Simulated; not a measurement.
# TeAs2: how settings move the results

Aim, for TeAs2: see how the occupation rule and width moves the results.

Computed with an electronic-structure code (DFT PBE, scalar-relativistic, plane waves, PAW, unless a step's input says otherwise).

3 further runs of the same task are left out: 2 for a known fault of the program, 1 set aside as unsound or not needed. Runs told in other sessions of the task aren't counted.

### 1 Starting point

The structure is tetragonal, space group I4_1/amd (No. 141). Conventional cell: a = 7.113 Å, b = 7.113 Å, c = 5.881 Å, α = 90.00°, β = 90.00°, γ = 90.00°. Te (site symmetry -4m2) has 4 As at 2.83 Å in its first shell of neighbours. As (site symmetry 2/m) has 2 Te at 2.83 Å and 4 As at 2.91 Å in its first shell of neighbours.

Coordinates:

```
Te As
1.0
    -3.55645    3.55645    2.94052
     3.55645   -3.55645    2.94052
     3.55645    3.55645   -2.94052
Te As
2 4
Direct
  0.75000 0.25000 0.50000
  0.00000 0.00000 0.00000
  0.37500 0.62500 0.25000
  0.37500 0.12500 0.75000
  0.37500 0.62500 0.75000
  0.87500 0.62500 0.25000
```

Source of the structure: the Materials Project (structure only). It is taken as it stands there.

### 2 The base input

The input, input.yaml:

```yaml
crystal:
  lattice:
    - [-3.556454, 3.556454, 2.940516]
    - [3.556454, -3.556454, 2.940516]
    - [3.556454, 3.556454, -2.940516]
  atoms:
    - { symbol: Te, position: [0.75, 0.25, 0.5] }
    - { symbol: Te, position: [0.0, 0.0, 0.0] }
    - { symbol: As, position: [0.375, 0.625, 0.25] }
    - { symbol: As, position: [0.375, 0.125, 0.75] }
    - { symbol: As, position: [0.375, 0.625, 0.75] }
    - { symbol: As, position: [0.875, 0.625, 0.25] }
basis:
  ecutwfc: 420
kpoints:
  mp_grid: { grid: [8, 8, 8] }
hamiltonian:
  xc: pbe
scf:
  occupations: { method: gaussian, width: 0.1 }
output:
  forces: true
  stress: true
  eigenvalues: true
  populations: true
  write_density: true
  write_potential: true
  elf: true
  volumetric_format: npy
```

Its results, from an earlier run: -5563.8681 eV/atom at zero smearing, pressure -0.69 GPa, largest force 0.000 eV/Å, no gap on the mesh, in 8 SCF cycles and 11 s.

### 3 Occupation rule and width: Fermi–Dirac 0.02 eV

input.yaml, as its differences from that of step 2:

```diff
@@ -19,3 +19,3 @@
 scf:
-  occupations: { method: gaussian, width: 0.1 }
+  occupations: { method: fermi_dirac, width: 0.02 }
 output:
@@ -24,6 +24 @@
   eigenvalues: true
-  populations: true
-  write_density: true
-  write_potential: true
-  elf: true
-  volumetric_format: npy
```

The run is started by

```
$ dft run input.yaml --threads 1 --pin off --max-ram 2560MiB --backend cpu --events-out ev --progress --plain --runs-dir out
```

The log of the run, shortened:

```text
Warning: RAYON_NUM_THREADS=1 ignored (pool sized by the plan → 1); use --threads N
[...]
Pseudopotentials: kind: paw
Pseudopotential: Te, paw, valence charge 16, recommended cutoff 420 eV (normal), Te.paw
Pseudopotential: As, paw, valence charge 15, recommended cutoff 420 eV (normal), As.paw
Functional definition: PBE
[...]
Crystal: 6 atoms, lattice volume = 148.771 Å³
Basis set: ecut = 420 eV, 2893 PW (Γ), exchange–correlation on 80×80×80 points (8 copies of the dense FFT grid, shifted against one another)
Bands: 56, of which v1, the nominal top of the filled ones, is band 46 counted from 1 (45 counted from 0)
Symmetry: 16 space group operations
Space group: I41/amd (ITA 141), of the structure as read, at distance tolerance 5.3e-5 Å
k-points: 59 of 512
[...]
SCF iter   1: F=—  HF=-33383.214409 eV  |F-HF|=—  |Δ(HF+E_count)|=         —  Δρ=1.94e-3  dr2=1.09e-2  ethr=1.77e-3  ⟨swp⟩=6.5  Hψ=12562  notcnv=0  defer=8
[...]
SCF iter   8: F=-33383.210446 eV  HF=-33383.210446 eV  |F-HF|=4.40e-9  |Δ(HF+E_count)|=   1.37e-7  Δρ=2.58e-6  dr2=1.08e-8  ethr=1.09e-10  ⟨swp⟩=9.8  Hψ=12556  notcnv=0
[...]
SCF converged after 8 iterations
Free energy (F): -33383.210446 eV
[...]
E sigma→0 (E₀):  -33383.208086 eV
Entropy (-TS):   -0.004721 eV (-0.787 meV/atom)
Fermi energy:    10.001593 eV
[...]
--- Forces (eV/Å), atoms counted from 1 ---
  atom   1  Te     0.00000000     0.00000000    -0.00000000
  atom   2  Te     0.00000000    -0.00000000     0.00000000
  atom   3  As     0.00000000    -0.00000000     0.00000000
  atom   4  As     0.00000000    -0.00000000    -0.00000000
  atom   5  As     0.00000000     0.00000000     0.00000000
  atom   6  As    -0.00000000     0.00000000     0.00000000
[...]
--- Stress (GPa, compression-positive) ---
       -0.368486      -0.000000      -0.000000
       -0.000000      -0.368486       0.000000
       -0.000000       0.000000      -1.300883
  P = ⅓ Tr σ = -0.6793 GPa (-6.793 kbar)
--- Band table (eV; the first three rows and the last of 59) ---
[...]
```

It took 8.6 s on 1 thread of AMD EPYC 9R45 (Zen 5), shared host; peak memory 0.68 GiB.

Read-out: -5563.8680 eV/atom at zero smearing, pressure -0.68 GPa and no gap on the mesh.

### 4 Occupation rule and width: Fermi–Dirac 0.1 eV

input.yaml, as its differences from that of step 3:

```diff
@@ -19,3 +19,3 @@
 scf:
-  occupations: { method: fermi_dirac, width: 0.02 }
+  occupations: { method: fermi_dirac, width: 0.1 }
 output:
```

The run is started by

```
$ dft run input.yaml --threads 1 --pin off --max-ram 2560MiB --backend cpu --events-out ev --progress --plain --runs-dir out
```

The log of the run, shortened:

```text
[...]
SCF converged after 8 iterations
Free energy (F): -33383.259633 eV
[...]
E sigma→0 (E₀):  -33383.210119 eV
Entropy (-TS):   -0.099028 eV (-16.505 meV/atom)
Fermi energy:    10.014430 eV
[...]
--- Forces (eV/Å), atoms counted from 1 ---
  atom   1  Te    -0.00000000     0.00000000    -0.00000000
  atom   2  Te    -0.00000000     0.00000000     0.00000000
  atom   3  As     0.00000000    -0.00000000     0.00000000
  atom   4  As     0.00000000    -0.00000000    -0.00000000
  atom   5  As    -0.00000000     0.00000000     0.00000000
  atom   6  As    -0.00000000     0.00000000     0.00000000
[...]
--- Stress (GPa, compression-positive) ---
       -0.275505      -0.000000      -0.000000
       -0.000000      -0.275505       0.000000
       -0.000000       0.000000      -1.396661
  P = ⅓ Tr σ = -0.6492 GPa (-6.492 kbar)
--- Band table (eV; the first three rows and the last of 59) ---
[...]
```

It took 8.3 s on 1 thread of AMD EPYC 9R45 (Zen 5), shared host; peak memory 0.67 GiB.

Read-out: -5563.8684 eV/atom at zero smearing, pressure -0.65 GPa and no gap on the mesh.

### 5 Occupation rule and width: Fermi–Dirac 0.2 eV

input.yaml, as its differences from that of step 4:

```diff
@@ -19,3 +19,3 @@
 scf:
-  occupations: { method: fermi_dirac, width: 0.1 }
+  occupations: { method: fermi_dirac, width: 0.2 }
 output:
```

The run is started by

```
$ dft run input.yaml --threads 1 --pin off --max-ram 2560MiB --backend cpu --events-out ev --progress --plain --runs-dir out
```

The log of the run, shortened:

```text
Warning: RAYON_NUM_THREADS=1 ignored (pool sized by the plan → 1); use --threads N
band count auto-derived: 58 (N_el = 92.0; filled up to band 46; 56 by the electrons, moments and atoms)
[...]
[... 4 set-up lines as earlier in the session ...]
[...]
Crystal: 6 atoms, lattice volume = 148.771 Å³
Basis set: ecut = 420 eV, 2893 PW (Γ), exchange–correlation on 80×80×80 points (8 copies of the dense FFT grid, shifted against one another)
Bands: 58, of which v1, the nominal top of the filled ones, is band 46 counted from 1 (45 counted from 0)
[... 2 set-up lines as earlier in the session ...]
k-points: 59 of 512
[...]
SCF iter   8: F=-33383.403264 eV  HF=-33383.403264 eV  |F-HF|=2.74e-9  |Δ(HF+E_count)|=   1.17e-7  Δρ=2.85e-6  dr2=1.33e-8  ethr=1.09e-10  ⟨swp⟩=6.5  Hψ=12242  notcnv=0
[...]
SCF converged after 8 iterations
Free energy (F): -33383.403264 eV
[...]
E sigma→0 (E₀):  -33383.213653 eV
Entropy (-TS):   -0.379223 eV (-63.204 meV/atom)
Fermi energy:    10.058544 eV
[...]
--- Forces (eV/Å), atoms counted from 1 ---
  atom   1  Te    -0.00000000     0.00000000    -0.00000000
  atom   2  Te    -0.00000000     0.00000000     0.00000000
  atom   3  As     0.00000000    -0.00000000     0.00000000
  atom   4  As    -0.00000000    -0.00000000    -0.00000000
  atom   5  As     0.00000000     0.00000000     0.00000000
  atom   6  As    -0.00000000     0.00000000     0.00000000
[...]
--- Stress (GPa, compression-positive) ---
       -0.106162      -0.000000      -0.000000
       -0.000000      -0.106162       0.000000
       -0.000000       0.000000      -1.312721
  P = ⅓ Tr σ = -0.5083 GPa (-5.083 kbar)
--- Band table (eV; the first three rows and the last of 59) ---
[...]
```

It took 8.4 s on 1 thread of AMD EPYC 9R45 (Zen 5), shared host; peak memory 0.66 GiB.

Result: -5563.8689 eV/atom at zero smearing, pressure -0.51 GPa and no gap on the mesh.

### 6 Occupation rule and width set to Methfessel–Paxton 0.01 eV

input.yaml, as its differences from that of step 5:

```diff
@@ -19,3 +19,3 @@
 scf:
-  occupations: { method: fermi_dirac, width: 0.2 }
+  occupations: { method: methfessel_paxton, width: 0.01 }
 output:
```

The run is started by

```
$ dft run input.yaml --threads 1 --pin off --max-ram 2560MiB --backend cpu --events-out ev --progress --plain --runs-dir out
```

The log of the run, shortened:

```text
[...]
SCF converged after 8 iterations
Stability not checked: this state was not tested for a lower state beside it, because cold or Methfessel-Paxton smearing, or corrected tetrahedra, fill the levels in a way that the test cannot read (fill_not_monotonic; see scf.lower_state_search)
Free energy (F): -33383.207752 eV
[...]
E sigma→0 (E₀):  -33383.207768 eV
Entropy (-TS):   0.000062 eV (0.010 meV/atom)
Fermi energy:    10.008140 eV
[...]
--- Forces (eV/Å), atoms counted from 1 ---
  atom   1  Te    -0.00000000     0.00000000    -0.00000000
  atom   2  Te     0.00000000     0.00000000     0.00000000
  atom   3  As     0.00000000    -0.00000000    -0.00000000
  atom   4  As    -0.00000000    -0.00000000    -0.00000000
  atom   5  As     0.00000000     0.00000000     0.00000000
  atom   6  As     0.00000000     0.00000000     0.00000000
[...]
--- Stress (GPa, compression-positive) ---
       -0.357398      -0.000000      -0.000000
       -0.000000      -0.357398       0.000000
       -0.000000      -0.000000      -1.218913
  P = ⅓ Tr σ = -0.6446 GPa (-6.446 kbar)
--- Band table (eV; the first three rows and the last of 59) ---
[...]
```

It took 8.2 s on 1 thread of AMD EPYC 9R45 (Zen 5), shared host; peak memory 0.68 GiB.

Result: -5563.8680 eV/atom at zero smearing, pressure -0.64 GPa and no gap on the mesh.

### 7 Occupation rule and width set to Methfessel–Paxton 0.1 eV

input.yaml, as its differences from that of step 6:

```diff
@@ -19,3 +19,3 @@
 scf:
-  occupations: { method: methfessel_paxton, width: 0.01 }
+  occupations: { method: methfessel_paxton, width: 0.1 }
 output:
```

The run is started by

```
$ dft run input.yaml --threads 1 --pin off --max-ram 2560MiB --backend cpu --events-out ev --progress --plain --runs-dir out
```

The log of the run, shortened:

```text
Warning: RAYON_NUM_THREADS=1 ignored (pool sized by the plan → 1); use --threads N
[...]
[... 4 set-up lines as earlier in the session ...]
[...]
Crystal: 6 atoms, lattice volume = 148.771 Å³
Basis set: ecut = 420 eV, 2893 PW (Γ), exchange–correlation on 80×80×80 points (8 copies of the dense FFT grid, shifted against one another)
Bands: 56, of which v1, the nominal top of the filled ones, is band 46 counted from 1 (45 counted from 0)
[... 2 set-up lines as earlier in the session ...]
k-points: 59 of 512
[...]
SCF converged after 8 iterations
Stability not checked: this state was not tested for a lower state beside it, because cold or Methfessel-Paxton smearing, or corrected tetrahedra, fill the levels in a way that the test cannot read (fill_not_monotonic; see scf.lower_state_search)
Free energy (F): -33383.208594 eV
[...]
E sigma→0 (E₀):  -33383.208494 eV
Entropy (-TS):   -0.000402 eV (-0.067 meV/atom)
Fermi energy:    9.995022 eV
[...]
--- Forces (eV/Å), atoms counted from 1 ---
  atom   1  Te    -0.00000000     0.00000000    -0.00000000
  atom   2  Te     0.00000000    -0.00000000     0.00000000
  atom   3  As     0.00000000    -0.00000000     0.00000000
  atom   4  As     0.00000000    -0.00000000    -0.00000000
  atom   5  As    -0.00000000     0.00000000     0.00000000
  atom   6  As    -0.00000000     0.00000000     0.00000000
[...]
--- Stress (GPa, compression-positive) ---
       -0.370848      -0.000000      -0.000000
       -0.000000      -0.370848       0.000000
       -0.000000       0.000000      -1.324725
  P = ⅓ Tr σ = -0.6888 GPa (-6.888 kbar)
--- Band table (eV; the first three rows and the last of 59) ---
[...]
```

It took 8.1 s on 1 thread of AMD EPYC 9R45 (Zen 5), shared host; peak memory 0.68 GiB.

Read-out: -5563.8681 eV/atom at zero smearing, pressure -0.69 GPa and no gap on the mesh.

### 8 Occupation rule and width set to Methfessel–Paxton 0.2 eV

input.yaml, as its differences from that of step 7:

```diff
@@ -19,3 +19,3 @@
 scf:
-  occupations: { method: methfessel_paxton, width: 0.1 }
+  occupations: { method: methfessel_paxton, width: 0.2 }
 output:
```

The run is started by

```
$ dft run input.yaml --threads 1 --pin off --max-ram 2560MiB --backend cpu --events-out ev --progress --plain --runs-dir out
```

The log of the run, shortened:

```text
[...]
SCF converged after 8 iterations
Stability not checked: this state was not tested for a lower state beside it, because cold or Methfessel-Paxton smearing, or corrected tetrahedra, fill the levels in a way that the test cannot read (fill_not_monotonic; see scf.lower_state_search)
Free energy (F): -33383.208621 eV
[...]
E sigma→0 (E₀):  -33383.208419 eV
Entropy (-TS):   -0.000807 eV (-0.135 meV/atom)
Fermi energy:    9.988297 eV
[...]
--- Forces (eV/Å), atoms counted from 1 ---
  atom   1  Te    -0.00000000     0.00000000    -0.00000000
  atom   2  Te     0.00000000     0.00000000     0.00000000
  atom   3  As     0.00000000    -0.00000000     0.00000000
  atom   4  As     0.00000000    -0.00000000    -0.00000000
  atom   5  As    -0.00000000     0.00000000     0.00000000
  atom   6  As    -0.00000000     0.00000000     0.00000000
[...]
--- Stress (GPa, compression-positive) ---
       -0.387704      -0.000000      -0.000000
       -0.000000      -0.387704      -0.000000
       -0.000000       0.000000      -1.335859
  P = ⅓ Tr σ = -0.7038 GPa (-7.038 kbar)
--- Band table (eV; the first three rows and the last of 59) ---
[...]
```

Wall time 8.3 s (1 thread of AMD EPYC 9R45 (Zen 5), shared host); peak memory 0.68 GiB.

Result: -5563.8681 eV/atom at zero smearing, pressure -0.70 GPa and no gap on the mesh.

### 9 Occupation rule and width set to Methfessel–Paxton 0.3 eV

input.yaml, as its differences from that of step 8:

```diff
@@ -19,3 +19,3 @@
 scf:
-  occupations: { method: methfessel_paxton, width: 0.2 }
+  occupations: { method: methfessel_paxton, width: 0.3 }
 output:
```

The run is started by

```
$ dft run input.yaml --threads 1 --pin off --max-ram 2560MiB --backend cpu --events-out ev --progress --plain --runs-dir out
```

The log of the run, shortened:

```text
Warning: RAYON_NUM_THREADS=1 ignored (pool sized by the plan → 1); use --threads N
[...]
[... 4 set-up lines as earlier in the session ...]
[...]
Crystal: 6 atoms, lattice volume = 148.771 Å³
Basis set: ecut = 420 eV, 2893 PW (Γ), exchange–correlation on 80×80×80 points (8 copies of the dense FFT grid, shifted against one another)
Bands: 56, of which v1, the nominal top of the filled ones, is band 46 counted from 1 (45 counted from 0)
[... 2 set-up lines as earlier in the session ...]
k-points: 59 of 512
[...]
SCF iter   1: F=—  HF=-33383.213578 eV  |F-HF|=—  |Δ(HF+E_count)|=         —  Δρ=1.90e-3  dr2=9.99e-3  ethr=1.77e-3  ⟨swp⟩=6.6  Hψ=12204  notcnv=0
[...]
SCF converged after 8 iterations
Stability not checked: this state was not tested for a lower state beside it, because cold or Methfessel-Paxton smearing, or corrected tetrahedra, fill the levels in a way that the test cannot read (fill_not_monotonic; see scf.lower_state_search)
Free energy (F): -33383.209905 eV
[...]
E sigma→0 (E₀):  -33383.208410 eV
Entropy (-TS):   -0.005983 eV (-0.997 meV/atom)
Fermi energy:    9.995130 eV
[...]
--- Forces (eV/Å), atoms counted from 1 ---
  atom   1  Te    -0.00000000    -0.00000000    -0.00000000
  atom   2  Te     0.00000000    -0.00000000     0.00000000
  atom   3  As    -0.00000000    -0.00000000     0.00000000
  atom   4  As    -0.00000000    -0.00000000    -0.00000000
  atom   5  As    -0.00000000     0.00000000     0.00000000
  atom   6  As    -0.00000000     0.00000000     0.00000000
[...]
--- Stress (GPa, compression-positive) ---
       -0.364033      -0.000000      -0.000000
       -0.000000      -0.364033       0.000000
       -0.000000       0.000000      -1.379102
  P = ⅓ Tr σ = -0.7024 GPa (-7.024 kbar)
--- Band table (eV; the first three rows and the last of 59) ---
[...]
```

Run time: 8.4 s. Hardware: 1 thread of AMD EPYC 9R45 (Zen 5), shared host; peak memory 0.65 GiB.

This run gives -5563.8681 eV/atom at zero smearing, pressure -0.70 GPa and no gap on the mesh.

### 10 Occupation rule and width set to Methfessel–Paxton 0.5 eV

input.yaml, as its differences from that of step 9:

```diff
@@ -19,3 +19,3 @@
 scf:
-  occupations: { method: methfessel_paxton, width: 0.3 }
+  occupations: { method: methfessel_paxton, width: 0.5 }
 output:
```

The run is started by

```
$ dft run input.yaml --threads 1 --pin off --max-ram 2560MiB --backend cpu --events-out ev --progress --plain --runs-dir out
```

The log of the run, shortened:

```text
Warning: RAYON_NUM_THREADS=1 ignored (pool sized by the plan → 1); use --threads N
band count auto-derived: 58 (N_el = 92.0; filled up to band 46; 56 by the electrons, moments and atoms)
[...]
[... 4 set-up lines as earlier in the session ...]
[...]
Crystal: 6 atoms, lattice volume = 148.771 Å³
Basis set: ecut = 420 eV, 2893 PW (Γ), exchange–correlation on 80×80×80 points (8 copies of the dense FFT grid, shifted against one another)
Bands: 58, of which v1, the nominal top of the filled ones, is band 46 counted from 1 (45 counted from 0)
[... 2 set-up lines as earlier in the session ...]
k-points: 59 of 512
[...]
SCF converged after 8 iterations
Stability not checked: this state was not tested for a lower state beside it, because cold or Methfessel-Paxton smearing, or corrected tetrahedra, fill the levels in a way that the test cannot read (fill_not_monotonic; see scf.lower_state_search)
Free energy (F): -33383.212737 eV
[...]
E sigma→0 (E₀):  -33383.212877 eV
Entropy (-TS):   0.000561 eV (0.094 meV/atom)
Fermi energy:    10.023691 eV
[...]
--- Forces (eV/Å), atoms counted from 1 ---
  atom   1  Te    -0.00000000    -0.00000000    -0.00000000
  atom   2  Te     0.00000000     0.00000000     0.00000000
  atom   3  As     0.00000000    -0.00000000     0.00000000
  atom   4  As     0.00000000    -0.00000000    -0.00000000
  atom   5  As     0.00000000     0.00000000     0.00000000
  atom   6  As    -0.00000000     0.00000000     0.00000000
[...]
--- Stress (GPa, compression-positive) ---
       -0.286762      -0.000000      -0.000000
       -0.000000      -0.286762       0.000000
       -0.000000       0.000000      -1.508854
  P = ⅓ Tr σ = -0.6941 GPa (-6.941 kbar)
--- Band table (eV; the first three rows and the last of 59) ---
[...]
```

It took 8.7 s on 1 thread of AMD EPYC 9R45 (Zen 5), shared host; peak memory 0.68 GiB.

Read-out: -5563.8688 eV/atom at zero smearing, pressure -0.69 GPa and no gap on the mesh.

### 11 Occupation rule and width: cold 0.05 eV

input.yaml, as its differences from that of step 10:

```diff
@@ -19,3 +19,3 @@
 scf:
-  occupations: { method: methfessel_paxton, width: 0.5 }
+  occupations: { method: cold, width: 0.05 }
 output:
```

The run is started by

```
$ dft run input.yaml --threads 1 --pin off --max-ram 2560MiB --backend cpu --events-out ev --progress --plain --runs-dir out
```

The log of the run, shortened:

```text
[...]
SCF converged after 8 iterations
Stability not checked: this state was not tested for a lower state beside it, because cold or Methfessel-Paxton smearing, or corrected tetrahedra, fill the levels in a way that the test cannot read (fill_not_monotonic; see scf.lower_state_search)
Free energy (F): -33383.208588 eV
[...]
E sigma→0 (E₀):  -33383.208135 eV
Entropy (-TS):   -0.001358 eV (-0.226 meV/atom)
Fermi energy:    10.007072 eV
[...]
--- Forces (eV/Å), atoms counted from 1 ---
  atom   1  Te    -0.00000000    -0.00000000    -0.00000000
  atom   2  Te     0.00000000    -0.00000000     0.00000000
  atom   3  As     0.00000000    -0.00000000     0.00000000
  atom   4  As    -0.00000000    -0.00000000    -0.00000000
  atom   5  As     0.00000000     0.00000000     0.00000000
  atom   6  As    -0.00000000     0.00000000     0.00000000
[...]
--- Stress (GPa, compression-positive) ---
       -0.379536      -0.000000      -0.000000
       -0.000000      -0.379536       0.000000
       -0.000000      -0.000000      -1.268995
  P = ⅓ Tr σ = -0.6760 GPa (-6.760 kbar)
--- Band table (eV; the first three rows and the last of 59) ---
[...]
```

It took 8.5 s on 1 thread of AMD EPYC 9R45 (Zen 5), shared host; peak memory 0.68 GiB.

This run gives -5563.8680 eV/atom at zero smearing, pressure -0.68 GPa and no gap on the mesh.

(Continued in part 2 of 2.)
